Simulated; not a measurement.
# CH₃FOSi: inputs that go wrong

3 inputs were typed for CH₃FOSi. Each is run as it stands; the log then has to tell whether the result can be used.

The runs use an electronic-structure code, Gaussian basis; the settings change from run to run.

1 further run of the same task is left out (it didn't finish).

### 1 The molecule

An earlier PBE0-D4 in a triple-zeta def2 set relaxation fixed the geometry.

SMILES `FC1O[SiH2]1`, 7 atoms, charge 0, spin multiplicity 1.

Atoms are counted from 1 here; the program's logs count them from 0.

Bond lengths: F1–C2 1.360 Å, C2–O3 1.418 Å, C2–Si4 1.819 Å, C2–H5 1.089 Å, O3–Si4 1.680 Å, Si4–H6 1.476 Å, Si4–H7 1.478 Å. Angles: F1–C2–O3 112.6°, F1–C2–Si4 120.8°, F1–C2–H5 109.2°, O3–C2–Si4 61.0°, O3–C2–H5 113.7°, Si4–C2–H5 127.6°, C2–O3–Si4 71.4°, C2–Si4–O3 47.6°, C2–Si4–H6 120.6°, C2–Si4–H7 123.6°, O3–Si4–H6 116.3°, O3–Si4–H7 116.0°, H6–Si4–H7 114.3°.

### 2 Try 1

Contents of in.yaml:

```yaml
crystal:
  periodic: [false, false, false]
  atoms:
    - {symbol: F, position_ang: [-0.078131, -1.493443, 1.283225]}
    - {symbol: C, position_ang: [0.515395, -0.495261, 0.575971]}
    - {symbol: O, position_ang: [0.479084, -0.722842, -0.822745]}
    - {symbol: Si, position_ang: [-0.469811, 0.618390, -0.472093]}
    - {symbol: H, position_ang: [1.518029, -0.326363, 0.966670]}
    - {symbol: H, position_ang: [-1.929469, 0.436578, -0.596330]}
    - {symbol: H, position_ang: [0.026202, 1.915039, -0.980197]}
basis:
  gaussian: {orbitals: def2-TZVP}
hamiltonian: {xc: {name: wB97M-V}, dispersion: d2}
accuracy: high
output: {forces: true}
```

Launch:

```
dft run in.yaml --threads 2 --pin off --events-out ev --progress --plain --max-ram 4352MiB
```

Log:

```text
Error: YAML parse error: error: line 13 column 48: hamiltonian.dispersion: `d2` is not `none`, `rvv10`, `d3bj`, `d3bjatm`, `d4` or a map `{method: …, s8: …, a1: …, a2_bohr: …}` (numbers without units, a2 in bohr) or `{method: …, functional: …}`
  --> <input>:13:48
   |
11 | basis:
12 |   gaussian: {orbitals: def2-TZVP}
13 | hamiltonian: {xc: {name: wB97M-V}, dispersion: d2}
   |                                                ^ hamiltonian.dispersion: `d2` is not `none`, `rvv10`, `d3bj`, `d3bjatm`, `d4` or a map `{method: …, s8: …, a1: …, a2_bohr: …}` (numbers without units, a2 in bohr) or `{method: …, functional: …}`
14 | accuracy: high
15 | output: {forces: true}
   |
```

Wall time 0.05 s (2 threads of Arm Neoverse V1, shared host).

What is wrong: The program refused the input. d2 isn't among the dispersion terms that the program offers. 

### 3 Try 2

Contents of in.yaml:

```yaml
crystal:
  periodic: [false, false, false]
  atoms:
    - {symbol: F, position_ang: [-0.078131, -1.493443, 1.283225]}
    - {symbol: C, position_ang: [0.515395, -0.495261, 0.575971]}
    - {symbol: O, position_ang: [0.479084, -0.722842, -0.822745]}
    - {symbol: Si, position_ang: [-0.469811, 0.618390, -0.472093]}
    - {symbol: H, position_ang: [1.518029, -0.326363, 0.966670]}
    - {symbol: H, position_ang: [-1.929469, 0.436578, -0.596330]}
    - {symbol: H, position_ang: [0.026202, 1.915039, -0.980197]}
basis:
  gaussian: {orbitals: "6-31G*"}
hamiltonian: {xc: {name: B2PLYP}, dispersion: rvv10}
output: {forces: true}
```

Launched as before.

Log:

```text
Error: invalid value for `hamiltonian.dispersion`: this functional's text states its nonlocal part
```

Wall time 0.05 s (2 threads of Arm Neoverse V1, shared host).

Diagnosis: Refused before any calculation. The dispersion term doesn't go with the functional. To mend it, leave the dispersion key out, or pick one that has parameters for this functional.

### 4 Try 3

Contents of in.yaml:

```yaml
crystal:
  periodic: [false, false, false]
  atoms:
    - {symbol: F, position_ang: [-0.001908, -1.449365, 1.281001]}
    - {symbol: C, position_ang: [0.475081, -0.426283, 0.462204]}
    - {symbol: O, position_ang: [0.404319, -0.603333, -0.830784]}
    - {symbol: Si, position_ang: [-0.362779, 0.834788, -0.468459]}
    - {symbol: H, position_ang: [1.436887, -0.333089, 1.114347]}
    - {symbol: H, position_ang: [-2.044752, 0.548736, -0.847347]}
    - {symbol: H, position_ang: [0.161908, 2.094878, -0.996062]}
basis:
  gaussian: {orbitals: cc-pVTZ}
hamiltonian: {xc: {name: r2SCAN}, dispersion: d3bjatm}
relax: {f_tol: 0.001, max_steps: 1}
output: {forces: true}
```

The command is unchanged.

Log:

```text
Functional definition: r2SCAN
  name "r2SCAN"
  cite "Furness, Kaplan, Ning, Perdew & Sun, J. Phys. Chem. Lett. 11, 8208 (2020) doi:10.1021/acs.jpclett.0c02405"
  cite "Furness, Kaplan, Ning, Perdew & Sun, J. Phys. Chem. Lett. 11, 9248 (2020) doi:10.1021/acs.jpclett.0c03077"
  parent r2scan
  parameter k0 = 0.174
  parameter k1 = 0.065
  parameter a1 = 4.9479
  exchange = r2scan_x(k0 = k0, k1 = k1, a1 = a1)
  correlation = r2scan_c
932 factors; their error is unknown
mean field evaluation 1: about -13719.1347 eV, gradient 5.4e1 eV
mean field evaluation 2: about -13689.3263 eV, gradient 1.3e2 eV
mean field evaluation 4: about -13724.3050 eV, gradient 1.1e1 eV
mean field evaluation 8: about -13724.4923 eV, gradient 2.3e-1 eV
mean field evaluation 16: about -13724.4468 eV, gradient 4.6e-4 eV
mean field -13724.44684067 eV, -504.3641186306 hartree, gradient 2.4e-5 eV, S^2 0.000000; 0 other end points of the search recorded, 0 dependent functions left out
the calculation of the forces begins
reference -13724.44685034 eV, -504.3641189860 hartree; 20, 20 occupied and 146, 146 virtual orbitals, 932 factors
relax step   1: F+E_penalty+E_count = -13724.47523837 eV  Δ(F+E_penalty+E_count) = +0.000e0 eV  max|allowed force component| = 6.217e0 eV/Å  Δτ_max = 0.0000 Å  (30 SCF iters, accepted)
Error: geometry relaxation did not converge after 1 steps: max|allowed force component| = 6.22e0 eV/Å (threshold 1.0e-3). Raise `relax.max_steps` over both its present limit and 1, loosen `relax.f_tol`, or start from a geometry closer to equilibrium. Where this run's directory can be resumed (`checkpoint.write`), a resume goes on for up to `relax.max_steps` more
```

Run time: 3.9 s. Hardware: 2 threads of Arm Neoverse V1, shared host.

Diagnosis: It stopped unconverged. The relaxation is allowed too few steps for its threshold. The start was also shaken off the relaxed geometry, so there is far to go. Its coordinates are also moved off the relaxed structure. Fix: raise relax.max_steps.

### 5 How the tries ended

```tsv
try	level	ended	cause	time
1	wB97M-V/def2-TZVP	refused	d2 isn't among the dispersion terms that the program offers	0.05 s
2	B2PLYP/6-31G*	refused	the dispersion term doesn't go with the functional	0.05 s
3	r2SCAN/cc-pVTZ	not converged	the relaxation is allowed too few steps for its threshold	3.9 s
```

In words: 2 refused, 1 not converged. A refusal costs next to no computing time.
